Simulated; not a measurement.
# CHClGe (singlet): from Hartree-Fock to the top rungs at distance Ge2–Cl3 = 1.738 Å, cc-pVDZ, part 2 of 2

Gaussian basis; cc-pVDZ, core rule «outside noble gas», up to 20 orbitals frozen. The steps go on from the part before.

## (7) CCSDT(Q) on RHF

in.yaml

```yaml
crystal:
  periodic: [false, false, false]
  atoms:
    - {symbol: C, position_ang: [0.000000, -0.818462, 1.718404]}
    - {symbol: Ge, position_ang: [0.000000, 0.232437, 0.336737]}
    - {symbol: Cl, position_ang: [0.000000, -0.180534, -1.351486]}
    - {symbol: H, position_ang: [0.000000, -0.648302, 2.792220]}
basis:
  gaussian: {orbitals: cc-pVDZ}
magnetization: {spin_polarized: false}
correlation: {method: ccsdt_q, electrons: outside_noble_gas}
```

Command:

```console
> dft run in.yaml --threads 1 --pin off --events-out ev --progress --plain --max-ram 2393MiB
```

The log of the run (excerpt; [...] marks lines left out):

```text
Functional definition: HF
  name "HF"
  cite "Fock, Z. Phys. 61, 126 (1930) doi:10.1007/BF01340294"
  parent pbe
[...]
1250 factors; integrals over basis functions are off by at most 2.1e-7 eV
[...]
mean field -70016.64964174 eV, -2573.0644153442 hartree, gradient 7.4e-6 eV, S^2 0.000000; 2 other end points of the search recorded, 0 dependent functions left out; unrestricted orbitals would lower it
[...]
determinant -70016.64964174 eV, -2573.0644153442 hartree, with singles and doubles -70027.11260623 eV, -2573.4489221971 hartree
determinant -70013.48974237 eV, -2572.9482911844 hartree, with singles and doubles -70022.82987265 eV, -2573.2915346413 hartree
20 core orbitals not correlated: weight in the atoms' cores, before any rotation towards them, 0.985 or more for the frozen orbitals, at most 0.013 for the correlated occupied ones
reference -70016.64964174 eV, -2573.0644153442 hartree; 8, 8 occupied and 36, 36 virtual orbitals, 1250 factors
second order -9.58807328 eV of doubles, -0.00000000 eV of singles
cycle   1  -9.85592501 eV  change   -2.7e-1 eV  update   1.5e-1
[...]
cycle  19  -10.99374191 eV  change   -5.3e-7 eV  update   1.1e-6
perturbative correction -0.06689927 eV, -0.0024585027 hartree
Total energy: -70027.71028292 eV, -2573.4708864104 hartree
```

Run time: 21 s. Hardware: 1 thread of Intel Xeon Platinum 8488C, shared host; peak memory 0.4 GiB.

From the report: correlation -11.0606 eV; T1 0.044; largest double amplitude 0.23.

## (8) CASSCF and MRCISD+Q, 2 electrons in 2 orbitals

Edit in.yaml of step 7 so:

```diff
@@ -9,3 +9,2 @@
   gaussian: {orbitals: cc-pVDZ}
-magnetization: {spin_polarized: false}
-correlation: {method: ccsdt_q, electrons: outside_noble_gas}
+correlation: {method: fic_mrcisd_q, electrons: outside_noble_gas, active_space: {window: {electrons: 2, orbitals: 2}}}
```

The command is unchanged.

The log of the run (excerpt; [...] marks lines left out):

```text
Functional definition: HF
  name "HF"
  cite "Fock, Z. Phys. 61, 126 (1930) doi:10.1007/BF01340294"
  parent pbe
[...]
705 factors; integrals over basis functions are off by at most 6.9e-4 eV
[...]
mean field -70016.64946593 eV, -2573.0644088834 hartree, gradient 3.5e-6 eV, S^2 0.000000; 1 other end points of the search recorded, 0 dependent functions left out; unrestricted orbitals would lower it
reference -70016.64946593 eV, -2573.0644088834 hartree; 28, 28 occupied and 36, 36 virtual orbitals, 705 factors
state -70017.70377383 eV, -2573.1031539839 hartree
contracted CI cycle   1: correlation 0.00000000 eV, 0.0000000000 hartree, residual 2.48e1 eV
contracted CI cycle   2: correlation -8.21631712 eV, -0.3019440848 hartree, residual 3.84e0 eV
contracted CI cycle   3: correlation -8.46705257 eV, -0.3111584427 hartree, residual 1.01e0 eV
contracted CI cycle   4: correlation -8.48569744 eV, -0.3118436291 hartree, residual 2.74e-1 eV
contracted CI cycle   5: correlation -8.48720217 eV, -0.3118989267 hartree, residual 8.81e-2 eV
contracted CI cycle   6: correlation -8.48737574 eV, -0.3119053056 hartree, residual 3.15e-2 eV
contracted CI cycle   7: correlation -8.48739952 eV, -0.3119061794 hartree, residual 1.32e-2 eV
contracted CI cycle   8: correlation -8.48740412 eV, -0.3119063485 hartree, residual 5.97e-3 eV
contracted CI cycle   9: correlation -8.48740496 eV, -0.3119063793 hartree, residual 2.14e-3 eV
contracted CI cycle  10: correlation -8.48740505 eV, -0.3119063826 hartree, residual 6.93e-4 eV
state -70017.70377383 eV, -2573.1031539839 hartree; corrected -70027.37444579 eV, -2573.4585446236 hartree
Total energy: -70027.37444579 eV, -2573.4585446236 hartree
```

Wall time 4.6 s (1 thread of Intel Xeon Platinum 8488C, shared host).

From the report: 4 determinants; active occupations 1.79, 0.21.

## (9) CASSCF and NEVPT2, 2 electrons in 2 orbitals

Edit in.yaml of step 8 so:

```diff
@@ -9,2 +9,2 @@
   gaussian: {orbitals: cc-pVDZ}
-correlation: {method: fic_mrcisd_q, electrons: outside_noble_gas, active_space: {window: {electrons: 2, orbitals: 2}}}
+correlation: {method: sc_nevpt2, electrons: outside_noble_gas, active_space: {window: {electrons: 2, orbitals: 2}}}
```

Same command.

The log of the run:

```text
Functional definition: HF
  name "HF"
  cite "Fock, Z. Phys. 61, 126 (1930) doi:10.1007/BF01340294"
  parent pbe
  exchange = exact_x
  correlation = 0
705 factors; integrals over basis functions are off by at most 6.9e-4 eV
mean field evaluation 1: about -70012.6763 eV, gradient 3.3e1 eV
mean field evaluation 2: about -70012.6901 eV, gradient 3.3e1 eV
mean field evaluation 4: about -70016.5171 eV, gradient 2.9e0 eV
mean field evaluation 8: about -70016.6487 eV, gradient 1.7e-1 eV
mean field evaluation 16: about -70013.4896 eV, gradient 2.9e-2 eV
mean field -70016.64946593 eV, -2573.0644088834 hartree, gradient 3.5e-6 eV, S^2 0.000000; 1 other end points of the search recorded, 0 dependent functions left out; unrestricted orbitals would lower it
reference -70016.64946593 eV, -2573.0644088834 hartree; 28, 28 occupied and 36, 36 virtual orbitals, 705 factors
state -70017.70377383 eV, -2573.1031539839 hartree
state -70017.70377383 eV, -2573.1031539839 hartree; corrected -70026.45848445 eV, -2573.4248836653 hartree
Total energy: -70026.45848445 eV, -2573.4248836653 hartree
```

It took 4 s on 1 thread of Intel Xeon Platinum 8488C, shared host.

From the report: 4 determinants; active occupations 1.79, 0.21.

## (10) CASSCF and MRCISD+Q, 8 electrons in 8 orbitals

Edit in.yaml of step 9 so:

```diff
@@ -9,2 +9,2 @@
   gaussian: {orbitals: cc-pVDZ}
-correlation: {method: sc_nevpt2, electrons: outside_noble_gas, active_space: {window: {electrons: 2, orbitals: 2}}}
+correlation: {method: fic_mrcisd_q, electrons: outside_noble_gas, active_space: {window: {electrons: 8, orbitals: 8}}}
```

Launched as before.

The log of the run (excerpt; [...] marks lines left out):

```text
Functional definition: HF
  name "HF"
  cite "Fock, Z. Phys. 61, 126 (1930) doi:10.1007/BF01340294"
  parent pbe
[...]
705 factors; integrals over basis functions are off by at most 6.9e-4 eV
[...]
mean field -70016.64946593 eV, -2573.0644088834 hartree, gradient 3.5e-6 eV, S^2 0.000000; 1 other end points of the search recorded, 0 dependent functions left out; unrestricted orbitals would lower it
reference -70016.64946593 eV, -2573.0644088834 hartree; 28, 28 occupied and 36, 36 virtual orbitals, 705 factors
state -70020.15835866 eV, -2573.1933583127 hartree
contracted CI cycle   1: correlation 0.00000000 eV, 0.0000000000 hartree, residual 2.24e1 eV
contracted CI cycle   2: correlation -6.60671667 eV, -0.2427923595 hartree, residual 3.35e0 eV
contracted CI cycle   3: correlation -6.76469463 eV, -0.2485979424 hartree, residual 8.00e-1 eV
[...]
contracted CI cycle   2: correlation -6.92719462 eV, -0.2545697070 hartree, residual 3.64e0 eV
contracted CI cycle   3: correlation -7.12284609 eV, -0.2617597657 hartree, residual 8.62e-1 eV
contracted CI cycle   4: correlation -7.13396137 eV, -0.2621682448 hartree, residual 2.44e-1 eV
contracted CI cycle   5: correlation -7.13486648 eV, -0.2622015070 hartree, residual 7.88e-2 eV
contracted CI cycle   6: correlation -7.13496063 eV, -0.2622049668 hartree, residual 2.46e-2 eV
contracted CI cycle   7: correlation -7.13496964 eV, -0.2622052979 hartree, residual 7.88e-3 eV
contracted CI cycle   8: correlation -7.13497056 eV, -0.2622053318 hartree, residual 2.52e-3 eV
contracted CI cycle   9: correlation -7.13497065 eV, -0.2622053353 hartree, residual 8.36e-4 eV
state -70019.71404102 eV, -2573.1770299408 hartree; corrected -70027.60970728 eV, -2573.4671903239 hartree
state -70020.15835866 eV, -2573.1933583127 hartree; corrected -70027.61795451 eV, -2573.4674934041 hartree
Total energy: -70027.61795451 eV, -2573.4674934041 hartree
```

Run time: 19 s. Hardware: 1 thread of Intel Xeon Platinum 8488C, shared host.

From the report: 2,500 determinants; active occupations 1.98, 1.97, 1.90, 1.83, 0.17, 0.10, 0.02, 0.02.

## (11) CASSCF and NEVPT2, 8 electrons in 8 orbitals

Edit in.yaml of step 10 so:

```diff
@@ -9,2 +9,2 @@
   gaussian: {orbitals: cc-pVDZ}
-correlation: {method: fic_mrcisd_q, electrons: outside_noble_gas, active_space: {window: {electrons: 8, orbitals: 8}}}
+correlation: {method: sc_nevpt2, electrons: outside_noble_gas, active_space: {window: {electrons: 8, orbitals: 8}}}
```

The command is unchanged.

The log of the run (excerpt; [...] marks lines left out):

```text
Functional definition: HF
  name "HF"
  cite "Fock, Z. Phys. 61, 126 (1930) doi:10.1007/BF01340294"
  parent pbe
[...]
705 factors; integrals over basis functions are off by at most 6.9e-4 eV
[...]
mean field -70016.64946593 eV, -2573.0644088834 hartree, gradient 3.5e-6 eV, S^2 0.000000; 1 other end points of the search recorded, 0 dependent functions left out; unrestricted orbitals would lower it
reference -70016.64946593 eV, -2573.0644088834 hartree; 28, 28 occupied and 36, 36 virtual orbitals, 705 factors
state -70020.15835866 eV, -2573.1933583127 hartree
state -70020.15835866 eV, -2573.1933583127 hartree; corrected -70026.51862650 eV, -2573.4270938447 hartree
state -70019.71404102 eV, -2573.1770299408 hartree
state -70019.71404102 eV, -2573.1770299408 hartree; corrected -70026.48200060 eV, -2573.4257478676 hartree
state -70020.15835866 eV, -2573.1933583127 hartree; corrected -70026.51862650 eV, -2573.4270938447 hartree
Total energy: -70026.51862650 eV, -2573.4270938447 hartree
```

Wall time 17 s (1 thread of Intel Xeon Platinum 8488C, shared host).

From the report: 2,500 determinants; active occupations 1.98, 1.97, 1.90, 1.83, 0.17, 0.10, 0.02, 0.02.

## (12) The ladder

No level here is safe as a reference; RCCSDT(Q) serves as a yardstick only. Rows without a time come out of other runs: HF, MP2 and CCSD of CCSD(T), CCSDT of CCSDT(Q), CASSCF and MRCISD of the multireference runs.

Differences are taken before rounding.

```csv
method,energy from the lowest RHF (kJ/mol),from RCCSDT(Q) (kJ/mol),time
RHF,0.0,+1067.2,
UHF,-83.7,+983.5,
RMP2,-925.1,+142.1,
UMP2,-852.7,+214.5,
RCCSD,-1009.5,+57.7,
UCCSD,-1000.6,+66.6,
RCCSD(T),-1059.3,+7.9,3.4 s
UCCSD(T),-1041.5,+25.7,28 s
BCCD(T),-1058.4,+8.8,3 s
RCCSDT,-1060.8,+6.5,
RCCSDT(Q),-1067.2,0,21 s
CASSCF pair,-101.7,+965.5,
NEVPT2 pair,-946.4,+120.8,4 s
MRCISD pair,-920.6,+146.6,
MRCISD+Q pair,-1034.8,+32.4,4.6 s
CASSCF frontier,-338.6,+728.6,
NEVPT2 frontier,-952.2,+115.0,17 s
MRCISD frontier,-992.2,+75.0,
MRCISD+Q frontier,-1058.3,+8.9,19 s
```

Among the levels timed on like hardware and quicker than the yardstick, those that no quicker one beats, quickest first: BCCD(T) (3 s, +8.8 kJ/mol); RCCSD(T) (3.4 s, +7.9 kJ/mol).

Not comparable, so not listed: CISD (they don't share determinant, frozen orbitals or solution with the rows shown, or repeat one).


## (13) What came out

The summary covers parts 1 to 2.

| quantity | value |
| --- | --- |
| RCCSDT(Q) below the RHF energy | -11.0608 eV |
| RMP2 from RCCSDT(Q) | +142.1 kJ/mol |
| UMP2 from RCCSDT(Q) | +214.5 kJ/mol |
| RCCSD from RCCSDT(Q) | +57.7 kJ/mol |
| RCCSD(T) from RCCSDT(Q) | +7.9 kJ/mol |
| UCCSD(T) from RCCSDT(Q) | +25.7 kJ/mol |
| NEVPT2 pair from RCCSDT(Q) | +120.8 kJ/mol |
| MRCISD+Q pair from RCCSDT(Q) | +32.4 kJ/mol |
| NEVPT2 frontier from RCCSDT(Q) | +115.0 kJ/mol |
| T1 diagnostic | 0.042 |

In words: RCCSD(T) misses by +7.9 kJ/mol, 0.7 % of the correlation energy. CCSD(T) misses by +7.9 kJ/mol on the restricted determinant and by +25.7 kJ/mol on the unrestricted one; the two need not hold the same state or core. Warnings: restricted reference is unstable; spin contamination; large T1 diagnostic.
